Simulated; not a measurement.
# Ta2Ni: densities and their differences, part 4 of 4

For Ta2Ni at its listed geometry, this session asks how the density differs from that of free atoms, which states sit where, how the functional moves the density, how expansion changes the bonding charge and how the density follows a moved atom.

DFT r2SCAN, scalar-relativistic, plane waves, PAW. The steps go on from the part before.

## (7) Moving Ta2 by 0.15 Å

The shift is (0.150, 0.000, 0.000) Å; all periodic copies of the atom move with it.

Contents of input.yaml:

```yaml
crystal:
  lattice:
    - [0.0, 0.0, 4.872]
    - [-3.108, 3.108, 2.436]
    - [-3.108, -3.108, 2.436]
  atoms:
    - { symbol: Ta, position: [0.158, 0.5, 0.184] }
    - { symbol: Ta, position: [0.3661312741, 0.7918687259, 0.4758687259] }
    - { symbol: Ta, position: [0.842, 0.5, 0.816] }
    - { symbol: Ta, position: [0.658, 0.184, 0.5] }
    - { symbol: Ni, position: [0.25, 0.0, 0.0] }
    - { symbol: Ni, position: [0.75, 0.0, 0.0] }
magnetization:
  spin_polarized: true
basis:
  ecutwfc: 500
  fft_grid_basis: typed
kpoints:
  mp_grid: { grid: [10, 10, 10] }
hamiltonian:
  xc: r2scan
  pseudopotentials: { kind: paw }
scf:
  occupations: { method: gaussian, width: 0.05 }
output:
  forces: true
  stress: true
  eigenvalues: true
  bader: true
  write_density: true
  volumetric_format: npy
  populations: true
```

Launch:

```bash
$ dft run input.yaml --threads 2 --pin off --max-ram 4096MiB --backend cpu --events-out ev --progress --plain --runs-dir out
```

Output:

```text
Warning: RAYON_NUM_THREADS=2 ignored (pool sized by the plan → 2); use --threads N
band count auto-derived: 58 (N_el = 88.0; filled up to band 44; 53 by the electrons, moments and atoms)
Engine: dft, aarch64-unknown-linux-gnu
Pseudopotentials: kind: paw
Pseudopotential: Ta, paw, valence charge 13, recommended cutoff 500 eV (meta_gga), Ta.paw
Pseudopotential: Ni, paw, valence charge 18, recommended cutoff 500 eV (meta_gga), Ni.paw
Functional definition: r2SCAN
  parameter k0 = 0.174
  parameter k1 = 0.065
  parameter a1 = 4.9479
  exchange = r2scan_x(k0 = k0, k1 = k1, a1 = a1)
  correlation = r2scan_c
Crystal: 6 atoms, lattice volume = 94.124 Å³
Basis set: ecut = 500 eV, 2389 PW (Γ), exchange–correlation on 144×160×160 points (64 copies of the dense FFT grid, shifted against one another)
Bands: 58, of which v1, the nominal top of the filled ones, is band 44 counted from 1 (43 counted from 0)
Symmetry: 2 space group operations
Space group: Cm (ITA 8), of the structure as read, at distance tolerance 4.5e-5 Å
k-points: 282 of 1000 (time reversal used)
Non-local potential: Ta, projectors of the file, l = 0: 3, l = 1: 2, l = 2: 2, l = 3: 1
Non-local potential: Ni, projectors of the file, l = 0: 3, l = 1: 2, l = 2: 3, l = 3: 1
PAW form: soft (Blöchl's): semilocal exchange-correlation on the pseudo side does not see the compensation charge
PAW frozen core: Ta, regenerated for the run's functional (the file was generated under x = pbe(κ = 0.804, μ = 0.2195149727645171), c = pbe(β = 0.06672455060314922))
PAW frozen core: Ni, regenerated for the run's functional (the file was generated under x = pbe(κ = 0.804, μ = 0.2195149727645171), c = pbe(β = 0.06672455060314922))
PAW one-centre angular grid: Ta, 590 points (default); XC on 160 Gauss nodes
PAW one-centre angular grid: Ni, 590 points (default); XC on 160 Gauss nodes
Initial density: superposition of atomic densities (chi_scale 0.1, normalization cell, long waves kept (reshape's long-wave potential 0.00 eV rms))
Initial wavefunctions: pseudopotential atomic-orbital guess
Functional: x = r2scan, c = r2scan; τ floored in thin density (d = 2e-4 eV/Å³)
SCF iter   1: F=—  HF=-51469.904854 eV  |F-HF|=—  |Δ(HF+E_count)|=         —  Δρ=7.00e-2 (↑7.00e-2 ↓7.00e-2)  dr2=1.33e1  dr2_τ=2.87e-2  dr2_m=0.00e0  M=0.000 μB ∫|m|=0.000 μB  β_m=0.30  ethr=3.10e-3  ⟨swp⟩=5.5  Hψ=52595  notcnv=0  defer=553
preconditioner: auto → Kerker (q_TF=auto, 2.698 Å⁻¹)  [metal: Δε(μ)=0.003 eV  Ē_g=6.018 eV  σ=0.050 eV  W_gap=0.03  n_scr=34 (ndim 8)  ℏωp=24.2 eV  f_vac=0.000  D(μ)=3.80/eV (n_scr^D=34)]
spin=Collinear: Kerker preconditioning applied to the charge; magnetization (m = ρ↑ − ρ↓) channel mixes plain (no charge-response kernel on spin).
SCF iter   2: F=—  HF=-51469.960153 eV  |F-HF|=—  |Δ(HF+E_count)|=   5.53e-2  Δρ=5.95e-2 (↑5.95e-2 ↓5.95e-2)  dr2=1.07e1  dr2_τ=2.43e-2  dr2_m=0.00e0  M=0.000 μB ∫|m|=0.000 μB  β_m=0.24  ethr=3.10e-3  ⟨swp⟩=3.0  Hψ=34139  notcnv=0  defer=2133
SCF iter   3: F=—  HF=-51463.370084 eV  |F-HF|=—  |Δ(HF+E_count)|=    6.59e0  Δρ=7.94e-2 (↑7.94e-2 ↓6.75e-2)  dr2=8.00e-1  dr2_τ=1.83e-1  dr2_m=4.47e0  M=7.721 μB ∫|m|=7.721 μB  ethr=3.10e-3  ⟨swp⟩=2.5  Hψ=25417  notcnv=0  defer=2114
Mixer restart at iter 3: flushing history
SCF iter   4: F=—  HF=-51467.804087 eV  |F-HF|=—  |Δ(HF+E_count)|=         —  Δρ=4.73e-2 (↑4.17e-2 ↓4.73e-2)  dr2=1.11e0  dr2_τ=8.64e-2  dr2_m=1.46e0  M=2.970 μB ∫|m|=2.974 μB  β_m=0.24  ethr=9.09e-4  ⟨swp⟩=3.7  Hψ=61416  notcnv=0  defer=4351
SCF iter   5: F=—  HF=-51467.887837 eV  |F-HF|=—  |Δ(HF+E_count)|=   8.37e-2  Δρ=4.19e-2 (↑4.19e-2 ↓3.39e-2)  dr2=5.75e-1  dr2_τ=8.84e-3  dr2_m=1.11e0  M=2.618 μB ∫|m|=2.620 μB  β_m=0.62  ethr=9.09e-4  ⟨swp⟩=2.1  Hψ=39444  notcnv=0  defer=4191
SCF iter   6: F=—  HF=-51469.424051 eV  |F-HF|=—  |Δ(HF+E_count)|=    1.54e0  Δρ=6.18e-2 (↑3.45e-2 ↓6.18e-2)  dr2=6.35e0  dr2_τ=8.52e-3  dr2_m=2.68e-1  M=1.596 μB ∫|m|=1.599 μB  β_m=0.15  ethr=6.53e-4  ⟨swp⟩=3.0  Hψ=63806  notcnv=0  defer=3863  recentre
SCF iter   7: F=—  HF=-51468.523652 eV  |F-HF|=—  |Δ(HF+E_count)|=   9.00e-1  Δρ=2.97e-2 (↑2.97e-2 ↓2.43e-2)  dr2=2.76e-1  dr2_τ=2.78e-3  dr2_m=5.64e-1  M=1.958 μB ∫|m|=1.959 μB  β_m=0.43  ethr=6.53e-4  ⟨swp⟩=3.0  Hψ=66096  notcnv=0  defer=3973
SCF iter   8: F=—  HF=-51469.201329 eV  |F-HF|=—  |Δ(HF+E_count)|=   6.78e-1  Δρ=3.59e-3 (↑3.59e-3 ↓2.77e-3)  dr2=1.12e-2  dr2_τ=3.18e-4  dr2_m=3.97e-3  M=0.287 μB ∫|m|=0.366 μB  β_m=0.43  ethr=3.14e-4  ⟨swp⟩=3.0  Hψ=60843  notcnv=0  defer=4170
SCF iter   9: F=—  HF=-51469.207062 eV  |F-HF|=—  |Δ(HF+E_count)|=   5.73e-3  Δρ=3.01e-3 (↑3.01e-3 ↓1.48e-3)  dr2=6.38e-3  dr2_τ=4.43e-5  dr2_m=2.06e-3  M=0.230 μB ∫|m|=0.315 μB  β_m=0.71  ethr=1.27e-5  ⟨swp⟩=2.0  Hψ=42669  notcnv=0  defer=4169
SCF iter  10: F=—  HF=-51469.215063 eV  |F-HF|=—  |Δ(HF+E_count)|=   8.00e-3  Δρ=9.90e-4 (↑9.90e-4 ↓7.70e-4)  dr2=8.98e-4  dr2_τ=2.67e-5  dr2_m=4.41e-4  M=0.147 μB ∫|m|=0.207 μB  β_m=0.83  ethr=7.25e-6  ⟨swp⟩=2.0  Hψ=48877  notcnv=0  defer=4169
SCF iter  11: F=—  HF=-51469.217502 eV  |F-HF|=—  |Δ(HF+E_count)|=   2.44e-3  Δρ=8.09e-4 (↑8.09e-4 ↓5.27e-4)  dr2=9.16e-4  dr2_τ=1.14e-5  dr2_m=1.76e-4  M=0.091 μB ∫|m|=0.139 μB  β_m=0.91  ethr=1.02e-6  ⟨swp⟩=2.0  Hψ=49579  notcnv=0  defer=4170
SCF iter  12: F=—  HF=-51469.218373 eV  |F-HF|=—  |Δ(HF+E_count)|=   8.71e-4  Δρ=5.15e-4 (↑5.15e-4 ↓3.26e-4)  dr2=3.07e-4  dr2_τ=4.84e-6  dr2_m=8.18e-5  M=0.057 μB ∫|m|=0.094 μB  β_m=0.96  ethr=1.02e-6  ⟨swp⟩=2.0  Hψ=46833  notcnv=0  defer=4170
Mixer restart at iter 12: flushing history
SCF iter  13: F=—  HF=-51469.219049 eV  |F-HF|=—  |Δ(HF+E_count)|=         —  Δρ=4.78e-4 (↑4.78e-4 ↓4.78e-4)  dr2=6.72e-4  dr2_τ=1.23e-6  dr2_m=0.00e0  M=0.000 μB ∫|m|=0.000 μB  β_m=0.96  ethr=3.49e-7  ⟨swp⟩=5.6  Hψ=41208  notcnv=0  defer=1938
SCF iter  14: F=—  HF=-51469.220250 eV  |F-HF|=—  |Δ(HF+E_count)|=   1.20e-3  Δρ=2.38e-3 (↑2.38e-3 ↓2.38e-3)  dr2=1.62e-2  dr2_τ=2.44e-5  dr2_m=0.00e0  M=0.000 μB ∫|m|=0.000 μB  β_m=0.56  ethr=3.49e-7  ⟨swp⟩=2.5  Hψ=33089  notcnv=0  defer=1947  recentre
SCF iter  15: F=—  HF=-51469.219001 eV  |F-HF|=—  |Δ(HF+E_count)|=   1.25e-3  Δρ=1.04e-4 (↑1.04e-4 ↓1.04e-4)  dr2=3.16e-5  dr2_τ=4.37e-8  dr2_m=0.00e0  M=0.000 μB ∫|m|=0.000 μB  β_m=0.62  ethr=3.49e-7  ⟨swp⟩=2.5  Hψ=28560  notcnv=0  defer=1947
SCF iter  16: F=—  HF=-51469.218997 eV  |F-HF|=—  |Δ(HF+E_count)|=   4.25e-6  Δρ=2.48e-5 (↑2.48e-5 ↓2.48e-5)  dr2=1.67e-6  dr2_τ=5.35e-9  dr2_m=0.00e0  M=0.000 μB ∫|m|=0.000 μB  β_m=0.81  ethr=3.59e-8  ⟨swp⟩=2.0  Hψ=17298  notcnv=0  defer=1947
SCF iter  17: F=—  HF=-51469.218997 eV  |F-HF|=—  |Δ(HF+E_count)|=   3.74e-8  Δρ=1.12e-5 (↑1.12e-5 ↓1.12e-5)  dr2=5.03e-7  dr2_τ=7.89e-9  dr2_m=0.00e0  M=0.000 μB ∫|m|=0.000 μB  β_m=0.66  ethr=1.90e-9  ⟨swp⟩=1.3  Hψ=14550  notcnv=0  defer=1947
SCF iter  18: F=-51469.218997 eV  HF=-51469.218997 eV  |F-HF|=6.21e-9  |Δ(HF+E_count)|=   4.73e-8  Δρ=2.19e-6 (↑2.19e-6 ↓2.19e-6)  dr2=1.47e-8  dr2_τ=7.19e-11  dr2_m=0.00e0  M=0.000 μB ∫|m|=0.000 μB  ethr=1.14e-10  ⟨swp⟩=9.2  Hψ=75372  notcnv=0
SCF 1 converged in 18 iterations: F = -51469.218997 eV  dr2 = 1.47e-8
SCF converged after 18 iterations
Magnetization: 0.0000 μB (44.0000 up, 44.0000 down)
Absolute magnetization: 0.0000 μB (∫|ρ↑−ρ↓|)
Spin contamination: 0.0000 ħ² per cell (⟨S²⟩ above its minimum at these occupations)
Per-site moments (μB) at R_I (Å): [(0.0, 1.0888305468761794), (0.0, 1.0673546319010994), (0.0, 1.0888305468761794), (0.0, 1.0888305468761794), (0.0, 1.00485), (0.0, 1.00485)]
Free energy (F): -51469.218997 eV
Harris-Foulkes:  -51469.218997 eV  (|F-HF|=6.21e-9)
Internal energy: -51469.212158 eV  (E = F + TS)
E sigma→0 (E₀):  -51469.215577 eV
Entropy (-TS):   -0.006839 eV (-1.140 meV/atom)
Fermi energy:    18.614678 eV
--- Per-component energies (eV) ---
  E_band       = -1100.589064
  E_kinetic    = 2028.444253
  E_local      = -10805.513613  (includes V_loc(G=0)·N_el)
  E_nonlocal   = 1321.623047
  E_hartree    = 4499.125583
  E_xc         = -977.130071
  E_vxc        = -1125.431932  (∫ρ·V_xc dr)
  E_paw        = -36967.529041  (= ΣΔE_a)
  E_vpaw       = -1580.650476  (= ΣTr[D̂ρ^β])
  E_aug_tail   = 0.000786  (compensation charges beyond the density's cutoff)
  E_vtau       = 62.675784  (kinetic-family band-sum trace: ∫τ·v_τ [+ j·A + Jᵃ·Aᵃ] dr)
  E_ewald      = -10564.607844
  E_core_change = -3.625258  (= ΣΔE_core)
  E_smearing   = -0.006839  (= −TS)
  E_closure    = 0.000000  (closes the sum)
  Σ components = -51469.218997   (vs F -51469.218997, Δ=0.00e0)
--- Forces (eV/Å), atoms counted from 1 ---
  atom   1  Ta     0.37715296     0.19829824     0.00000000
  atom   2  Ta    -1.64106346     0.50503185     0.00000000
  atom   3  Ta    -0.18996165    -0.17018049     0.00000000
  atom   4  Ta     0.71293301    -0.87309533     0.00000000
  atom   5  Ni     0.37046627     0.16996788    -0.23240435
  atom   6  Ni     0.37046627     0.16996788     0.23240435
  max |Σ_I F_I| component: 9.97e-6 eV/Å
--- Stress (GPa, compression-positive) ---
       -3.132545      -0.505630       0.000000
       -0.505630      -2.160538       0.000000
        0.000000       0.000000      -3.655762
  P = ⅓ Tr σ = -2.9829 GPa (-29.829 kbar)
--- Band table (eV; the first three rows and the last of 564) ---
  k-point 0 ↑: bands = ["-88.7946", "-88.7791", "-50.8856", "-50.8308", "-50.7823", "-50.7559", "-47.8175", "-47.6751", "-47.6727", "-47.6565", "-47.6426", "-47.6254", "-17.1122", "-17.0205", "-16.8729", "-16.7944", "-16.7782", "-16.7716", "-16.7142", "-16.6176", "-16.5909", "-16.2907", "-16.2823", "-16.1979", "9.6438", "14.0635", "14.1490", "14.4050", "14.4786", "15.1577", "15.7013", "15.9777", "16.0368", "16.4197", "16.4883", "16.7528", "16.7945", "16.7982", "16.9648", "17.3775", "17.5030", "17.9011", "18.0073", "18.1684", "18.8214", "18.8334", "19.4210", "20.1144", "20.2589", "20.5222", "20.6342", "23.0000", "23.1072", "23.1891", "23.8877", "25.4844", "25.8591", "26.3004"]
  k-point 1 ↑: bands = ["-88.7946", "-88.7791", "-50.8838", "-50.8311", "-50.7841", "-50.7560", "-47.8175", "-47.6751", "-47.6727", "-47.6565", "-47.6425", "-47.6254", "-17.1138", "-17.0161", "-16.8992", "-16.7873", "-16.7813", "-16.7640", "-16.6798", "-16.6222", "-16.5868", "-16.3004", "-16.2955", "-16.1986", "9.7616", "14.0055", "14.1155", "14.4772", "14.5402", "15.0153", "15.6855", "15.7613", "16.0167", "16.3513", "16.5416", "16.7733", "16.8073", "16.8967", "16.9388", "17.4054", "17.4899", "17.8957", "18.0009", "18.1321", "18.7910", "18.8512", "19.4857", "20.0886", "20.3140", "20.4939", "20.7316", "23.0043", "23.0475", "23.2945", "23.9192", "25.4240", "25.7156", "26.0706"]
  k-point 2 ↑: bands = ["-88.7946", "-88.7791", "-50.8786", "-50.8316", "-50.7892", "-50.7560", "-47.8173", "-47.6750", "-47.6727", "-47.6564", "-47.6421", "-47.6254", "-17.1206", "-16.9942", "-16.9473", "-16.7840", "-16.7791", "-16.7384", "-16.6374", "-16.6143", "-16.5743", "-16.3499", "-16.3099", "-16.2000", "10.1060", "13.7758", "14.2614", "14.5237", "14.6590", "14.6978", "15.3919", "15.6675", "15.9663", "16.0979", "16.4736", "16.7240", "16.7992", "16.9677", "17.0262", "17.4492", "17.6676", "17.8543", "17.8964", "18.1757", "18.6709", "18.9134", "19.6869", "20.0267", "20.4425", "20.4775", "21.0166", "22.7524", "23.1640", "23.4919", "24.0110", "24.9086", "25.3442", "25.9658"]
  k-point 281 ↓: bands = ["-88.7869", "-88.7868", "-50.8475", "-50.8360", "-50.8017", "-50.7718", "-47.7431", "-47.7426", "-47.6671", "-47.6663", "-47.6344", "-47.6340", "-17.1500", "-17.0945", "-16.8595", "-16.8444", "-16.6697", "-16.6491", "-16.6257", "-16.5853", "-16.5268", "-16.4935", "-16.3216", "-16.2408", "12.6701", "13.1708", "13.8034", "13.9903", "15.1015", "15.1276", "15.4798", "15.5601", "15.6203", "15.6823", "15.7210", "15.8145", "16.1211", "16.2935", "17.2171", "17.4028", "17.7345", "17.8574", "18.3122", "18.4285", "18.7141", "18.8824", "19.0978", "19.2773", "21.2337", "21.4253", "22.2768", "22.4534", "22.6056", "22.7083", "23.2689", "23.4768", "24.2384", "24.2855"]
--- Löwdin populations: 6 sites ---
  site symbol       q [e]    m [muB]
     0     Ta     12.9279     0.0000
     1     Ta     12.9384     0.0000
     2     Ta     12.9251     0.0000
     3     Ta     12.9364     0.0000
     4     Ni     17.6439     0.0000
     5     Ni     17.6439     0.0000
  spilling = 0.011185 (of n_electrons = 88.000000)
--- Bader charges: 6 sites ---
  site symbol  charge [e]  shift [e]    m [muB]
     0     Ta      0.6401     0.0001     0.0000
     1     Ta      0.5658     0.0003     0.0000
     2     Ta      0.6709     0.0001     0.0000
     3     Ta      0.6490     0.0001     0.0000
     4     Ni     -1.2631     0.0003     0.0000
     5     Ni     -1.2628     0.0003     0.0000
  estimated error of the sums over rays = 9.0e-4 e
```

Wall time 17 min (2 threads of Arm Neoverse N1, shared host); peak memory 2.6 GiB.

Change of the density less the rigid motion of the neutral atom's own density.

About 0.21 e is rearranged in the cell. The largest gain outside the cores, 0.04 e/Å³, lies at the edge of the Ta core regions, and the largest loss, 0.03 e/Å³, at the edge of the Ta core regions.

The force on it changes by 1.48 eV/Å along the move, against it: a stiffness of about 9.9 eV/Å² for this sublattice shift.

## (8) Results

The summary covers parts 1 to 4.

| quantity | value |
| --- | --- |
| gap on the mesh | none (metal) |
| pressure | -3.4 GPa |
| Bader charges | Ta +0.64, Ni -1.28 e |
| the states at the Fermi level | Ta 5d (75 %) and Ni 3d (20 %) |
| with PBEsol | gap none (metal), -6.8 GPa, 2.3 min against 6.8 min |
| at 112 % volume | -22.8 GPa, gap none (metal), Bader Ta +0.62, Ni -1.23 e |
| stiffness against the shift of Ta2 | 9.9 eV/Å² |

Ni–Ni (2.44 Å): Δρ is +0.04 e/Å³ at the midpoint. Ni–Ta (2.64 Å): Δρ is +0.02 e/Å³ at the midpoint. PBEsol has more density at the edge of the Ta core regions (up to 0.01 e/Å³) and less 1.8 Å from a Ta nucleus (by 0.008 e/Å³). Ni–Ni goes from 2.44 to 2.53 Å with the volume, and the deformation density at its midpoint stays at +0.04 e/Å³. Spin-orbit coupling is left out for Ta.
